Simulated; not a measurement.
# Ge₂C (quintet): one geometry, many settings

Aim: run Ge₂C (quintet) at one geometry under a spread of methods and options, and see what each costs and gives.

Program: an electronic-structure code, Gaussian basis. Level of theory: the settings change from run to run. These are calculated values, not measurements.

24 further runs of the same task are left out: 1 for a known fault of the program, 14 that didn't finish, 9 set aside as unsound or not needed. Runs told in other sessions of the task aren't counted.

## 1. The geometry

The geometry is a PBE0/def2-TZVP stationary point (not a proven minimum) of the parent state, kept for this charge and spin. No spin-orbit coupling is included. The filled d shell of Ge may be among the frozen orbitals whatever the setting's name suggests.

3 atoms, charge 0, spin multiplicity 5.

Atoms are counted from 1 here; the program's logs count them from 0.

Bond lengths: Ge1–C2 1.853 Å, C2–Ge3 1.853 Å. Angles: Ge1–C2–Ge3 180.0°.

Coordinates:

```xyz
3
CGe2
Ge    0.0000    0.0000    1.8526
C     0.0000    0.0000    0.0000
Ge    0.0000    0.0000   -1.8526
```

## 2. NEVPT2(4,5)/cc-pVDZ

in.yaml

```yaml
crystal:
  periodic: [false, false, false]
  atoms:
    - {symbol: Ge, position_ang: [0.000000, 0.000000, 1.852600]}
    - {symbol: C, position_ang: [0.000000, 0.000000, 0.000000]}
    - {symbol: Ge, position_ang: [0.000000, 0.000000, -1.852600]}
basis:
  gaussian: {orbitals: cc-pVDZ}
magnetization: {spin_polarized: false, initial_magnetization: 4}
correlation: {method: sc_nevpt2, electrons: outside_noble_gas, active_space: {window: {electrons: 4, orbitals: 5}}}
accuracy: high
scf: {lower_state_search: off}
```

On the command line:

```sh
$ dft run in.yaml --threads 1 --pin off --events-out ev --progress --plain --max-ram 2393MiB
```

What it wrote:

```text
Functional definition: HF
  name "HF"
  cite "Fock, Z. Phys. 61, 126 (1930) doi:10.1007/BF01340294"
  parent pbe
  exchange = exact_x
  correlation = 0
these checks for a lower state are left out or cut short: stability, starts, cluster_reference, orbital_swaps, neighbouring_geometries, increment
1324 factors; integrals over basis functions are off by at most 4.4e-9 eV
mean field evaluation 1: about -113969.1242 eV, gradient 8.6e0 eV
mean field evaluation 2: about -113969.1376 eV, gradient 8.7e0 eV
mean field evaluation 4: about -113969.5538 eV, gradient 2.4e0 eV
mean field evaluation 8: about -113969.5831 eV, gradient 1.6e-3 eV
mean field evaluation 16: about -113969.5831 eV, gradient 3.2e-4 eV
mean field evaluation 32: about -113969.5831 eV, gradient 4.5e-8 eV
mean field -113969.58313149 eV, -4188.3049287241 hartree, gradient 4.5e-8 eV, S^2 6.000000; 0 other end points of the search recorded, 0 dependent functions left out
reference -113969.58313149 eV, -4188.3049287241 hartree; 37, 33 occupied and 31, 35 virtual orbitals, 1324 factors
state -113970.91352559 eV, -4188.3538198055 hartree
state -113970.91352559 eV, -4188.3538198055 hartree; corrected -113976.43304103 eV, -4188.5566582569 hartree
WARN: 1 active orbitals are nearly empty or full. The corrections depend on them more than the energy does, and are more stable in an active space without them
Total energy: -113976.43304103 eV, -4188.5566582569 hartree
Checks for a lower state left out: stability, starts, cluster_reference, orbital_swaps, neighbouring_geometries, increment
```

Run time: 13 s. Hardware: 1 thread of Arm Neoverse V1, shared host.

From the report: 3 determinants; active occupations 1.00, 1.00, 1.00, 1.00, 0.00. The report marks this result as in doubt.

## 3. CCSD on UHF/STO-3G

in.yaml

```yaml
crystal:
  periodic: [false, false, false]
  atoms:
    - {symbol: Ge, position_ang: [0.000000, 0.000000, 1.852600]}
    - {symbol: C, position_ang: [0.000000, 0.000000, 0.000000]}
    - {symbol: Ge, position_ang: [0.000000, 0.000000, -1.852600]}
basis:
  gaussian: {orbitals: STO-3G}
magnetization: {spin_polarized: true, initial_magnetization: 4}
hamiltonian: {pseudopotentials: {relativity: scalar}}
correlation: {method: ccsd, electrons: outside_noble_gas}
```

The command is unchanged.

What it wrote:

```text
Functional definition: HF
  name "HF"
  cite "Fock, Z. Phys. 61, 126 (1930) doi:10.1007/BF01340294"
  parent pbe
  exchange = exact_x
  correlation = 0
415 factors; integrals over basis functions are off by at most 2.2e-5 eV
mean field evaluation 1: about -113586.9933 eV, gradient 9.6e0 eV
mean field evaluation 2: about -113587.0178 eV, gradient 9.6e0 eV
mean field evaluation 4: about -113587.8272 eV, gradient 1.0e0 eV
mean field evaluation 8: about -113587.8421 eV, gradient 5.6e-2 eV
mean field evaluation 16: about -113587.8421 eV, gradient 1.3e-5 eV
mean field evaluation 32: about -113588.1772 eV, gradient 2.8e-6 eV
mean field evaluation 64: about -113587.5475 eV, gradient 9.9e-3 eV
mean field evaluation 96: about -113588.1792 eV, gradient 6.5e-2 eV
mean field evaluation 128: about -113587.5556 eV, gradient 1.9e-1 eV
mean field evaluation 160: about -113587.3662 eV, gradient 5.1e-3 eV
mean field evaluation 192: about -113585.4715 eV, gradient 8.2e-3 eV
mean field evaluation 224: about -113586.0262 eV, gradient 2.5e-2 eV
mean field evaluation 256: about -113585.4799 eV, gradient 2.2e-1 eV
mean field evaluation 288: about -113585.4799 eV, gradient 2.2e-1 eV
mean field evaluation 320: about -113587.5479 eV, gradient 4.5e-3 eV
mean field evaluation 352: about -113587.2324 eV, gradient 2.3e-2 eV
mean field evaluation 384: about -113585.4663 eV, gradient 4.3e-1 eV
mean field evaluation 416: about -113584.3635 eV, gradient 1.7e0 eV
mean field evaluation 448: about -113585.4607 eV, gradient 6.7e-4 eV
mean field evaluation 480: about -113585.4705 eV, gradient 1.4e-2 eV
mean field evaluation 512: about -113584.4332 eV, gradient 2.1e-1 eV
mean field evaluation 544: about -113585.4731 eV, gradient 1.4e-1 eV
mean field evaluation 576: about -113585.4568 eV, gradient 2.2e-1 eV
mean field evaluation 608: about -113587.1917 eV, gradient 1.3e0 eV
mean field -113588.17717691 eV, -4174.2885184196 hartree, gradient 1.7e-6 eV, S^2 6.030404; 18 other end points of the search recorded, 0 dependent functions left out
determinant -113588.17717691 eV, -4174.2885184196 hartree, with singles and doubles -113590.80812356 eV, -4174.3852039256 hartree
determinant -113587.84210561 eV, -4174.2762047767 hartree, with singles and doubles -113590.81148606 eV, -4174.3853274955 hartree
determinant -113587.54752481 eV, -4174.2653791318 hartree, with singles and doubles -113589.57764340 eV, -4174.3399846139 hartree
determinant -113587.36619583 eV, -4174.2587154148 hartree, with singles and doubles -113590.72341839 eV, -4174.3820910681 hartree
determinant -113587.23246301 eV, -4174.2538008240 hartree, with singles and doubles -113591.04408912 eV, -4174.3938755000 hartree
determinant -113586.02609001 eV, -4174.2094674341 hartree, with singles and doubles -113591.09615452 eV, -4174.3957888682 hartree
determinant -113585.46947667 eV, -4174.1890122713 hartree, with singles and doubles -113589.01024336 eV, -4174.3191330470 hartree
determinant -113585.46065207 eV, -4174.1886879730 hartree, with singles and doubles -113588.93870149 eV, -4174.3165039316 hartree
determinant -113588.17717691 eV, -4174.2885184196 hartree, with singles and doubles -113590.80522926 eV, -4174.3850975620 hartree
determinant -113587.84210561 eV, -4174.2762047767 hartree, with singles and doubles -113590.81173145 eV, -4174.3853365132 hartree
determinant -113587.54752481 eV, -4174.2653791318 hartree, with singles and doubles -113589.57845050 eV, -4174.3400142744 hartree
determinant -113587.36619583 eV, -4174.2587154148 hartree, with singles and doubles -113591.01261423 eV, -4174.3927188194 hartree
determinant -113587.23246301 eV, -4174.2538008240 hartree, with singles and doubles -113591.06023216 eV, -4174.3944687457 hartree
determinant -113586.02609001 eV, -4174.2094674341 hartree, with singles and doubles -113591.04837373 eV, -4174.3940329567 hartree
determinant -113585.46947667 eV, -4174.1890122713 hartree, with singles and doubles -113589.01084052 eV, -4174.3191549921 hartree
determinant -113585.46065207 eV, -4174.1886879730 hartree, with singles and doubles -113588.98300599 eV, -4174.3181320921 hartree
mean field evaluation 640: about -113587.2325 eV, gradient 6.1e-4 eV
29 core orbitals not correlated, not the lowest: weight in the atoms' cores, before any rotation towards them, 0.904 or more for the frozen orbitals, at most 0.092 for the correlated occupied ones
reference -113587.23246294 eV, -4174.2538008215 hartree; 8, 4 occupied and 4, 8 virtual orbitals, 415 factors
second order -2.73346287 eV of doubles, -0.00000000 eV of singles
cycle   1  -2.96897141 eV  change   -4.5e-1 eV  update   1.1e-1
cycle   2  -3.53429865 eV  change   -5.7e-1 eV  update   6.9e-2
cycle   3  -3.67387224 eV  change   -1.4e-1 eV  update   3.3e-2
cycle   4  -3.77676188 eV  change   -1.0e-1 eV  update   1.9e-2
cycle   5  -3.81162927 eV  change   -3.5e-2 eV  update   9.1e-3
cycle   6  -3.82369251 eV  change   -1.2e-2 eV  update   4.0e-3
cycle   7  -3.82850754 eV  change   -4.8e-3 eV  update   1.9e-3
cycle   8  -3.82752146 eV  change    9.9e-4 eV  update   1.2e-3
cycle   9  -3.82788652 eV  change   -3.7e-4 eV  update   5.7e-4
cycle  10  -3.82786689 eV  change    2.0e-5 eV  update   2.4e-4
cycle  11  -3.82778543 eV  change    8.1e-5 eV  update   1.0e-4
cycle  12  -3.82773878 eV  change    4.7e-5 eV  update   3.8e-5
cycle  13  -3.82776878 eV  change   -3.0e-5 eV  update   1.4e-5
cycle  14  -3.82777187 eV  change   -3.1e-6 eV  update   5.5e-6
WARN: the results are in doubt because among natural orbitals full CI differs from the method by -0.250 eV
Total energy: -113591.06023480 eV, -4174.3944688430 hartree
Relativity: scalar
In doubt: among natural orbitals full CI differs from the method by -0.250 eV
```

Run time: 9.5 s. Hardware: 1 thread of Arm Neoverse V1, shared host.

From the report: ⟨S²⟩ of the determinant 6.427 (pure quintet: 6.00); correlation -3.8278 eV; T1 0.063; largest double amplitude 0.20. The program marks this result as in doubt; its last lines say why.

## 4. NEVPT4(SD)(6,5)/STO-3G

in.yaml

```yaml
crystal:
  periodic: [false, false, false]
  atoms:
    - {symbol: Ge, position_ang: [0.000000, 0.000000, 1.852600]}
    - {symbol: C, position_ang: [0.000000, 0.000000, 0.000000]}
    - {symbol: Ge, position_ang: [0.000000, 0.000000, -1.852600]}
basis:
  gaussian: {orbitals: STO-3G}
magnetization: {spin_polarized: false, initial_magnetization: 4}
correlation: {method: fic_nevpt4_sd, electrons: outside_noble_gas, active_space: {window: {electrons: 6, orbitals: 5}}}
```

The command is unchanged.

What it wrote:

```text
Functional definition: HF
  name "HF"
  cite "Fock, Z. Phys. 61, 126 (1930) doi:10.1007/BF01340294"
  parent pbe
  exchange = exact_x
  correlation = 0
414 factors; integrals over basis functions are off by at most 2.2e-5 eV
mean field evaluation 1: about -112671.4403 eV, gradient 1.5e1 eV
mean field evaluation 2: about -112671.4651 eV, gradient 1.5e1 eV
mean field evaluation 4: about -112672.5679 eV, gradient 1.5e0 eV
mean field evaluation 8: about -112672.5860 eV, gradient 2.5e-2 eV
mean field evaluation 16: about -112672.5860 eV, gradient 1.5e-5 eV
mean field evaluation 32: about -112672.8837 eV, gradient 1.3e-1 eV
mean field evaluation 64: about -112670.2641 eV, gradient 7.6e-2 eV
mean field evaluation 96: about -112672.7946 eV, gradient 2.5e0 eV
mean field evaluation 128: about -112672.2006 eV, gradient 2.2e-6 eV
mean field evaluation 160: about -112672.8843 eV, gradient 6.7e-7 eV
mean field -112672.88429844 eV, -4140.6521255435 hartree, gradient 6.7e-7 eV, S^2 6.000000; 17 other end points of the search recorded, 0 dependent functions left out
reference -112672.58602379 eV, -4140.6411641524 hartree; 37, 33 occupied and 4, 8 virtual orbitals, 414 factors
state -112672.88429844 eV, -4140.6521255435 hartree
state -112672.88429844 eV, -4140.6521255435 hartree; corrected -112675.35224985 eV, -4140.7428210850 hartree
WARN: 1 active orbitals are nearly empty or full. The corrections depend on them more than the energy does, and are more stable in an active space without them
Total energy: -112675.35224985 eV, -4140.7428210850 hartree
```

Wall time 10 s (1 thread of Arm Neoverse V1, shared host).

From the report: 1 determinant; active occupations 2.00, 1.00, 1.00, 1.00, 1.00. The report marks this result as in doubt.

## 5. All runs side by side

 † marks a result that the program doubts.

| level | correlated | functions | energy (eV) | time |
| --- | --- | --- | --- | --- |
| NEVPT2(4,5)/cc-pVDZ † | outside noble gas | 68 | -113976.4330 | 13 s |
| CCSD on UHF/STO-3G (relativity set) † | outside noble gas | 41 | -113591.0602 | 9.5 s |
| NEVPT4(SD)(6,5)/STO-3G † | outside noble gas | 41 | -112675.3522 | 10 s |

## 6. Results

| quantity | value |
| --- | --- |
| runs | 3 |
| quickest | CCSD on UHF/STO-3G (relativity set) †, 9.5 s |
| slowest | NEVPT2(4,5)/cc-pVDZ †, 13 s |

What this shows: The times lie within a factor of two.
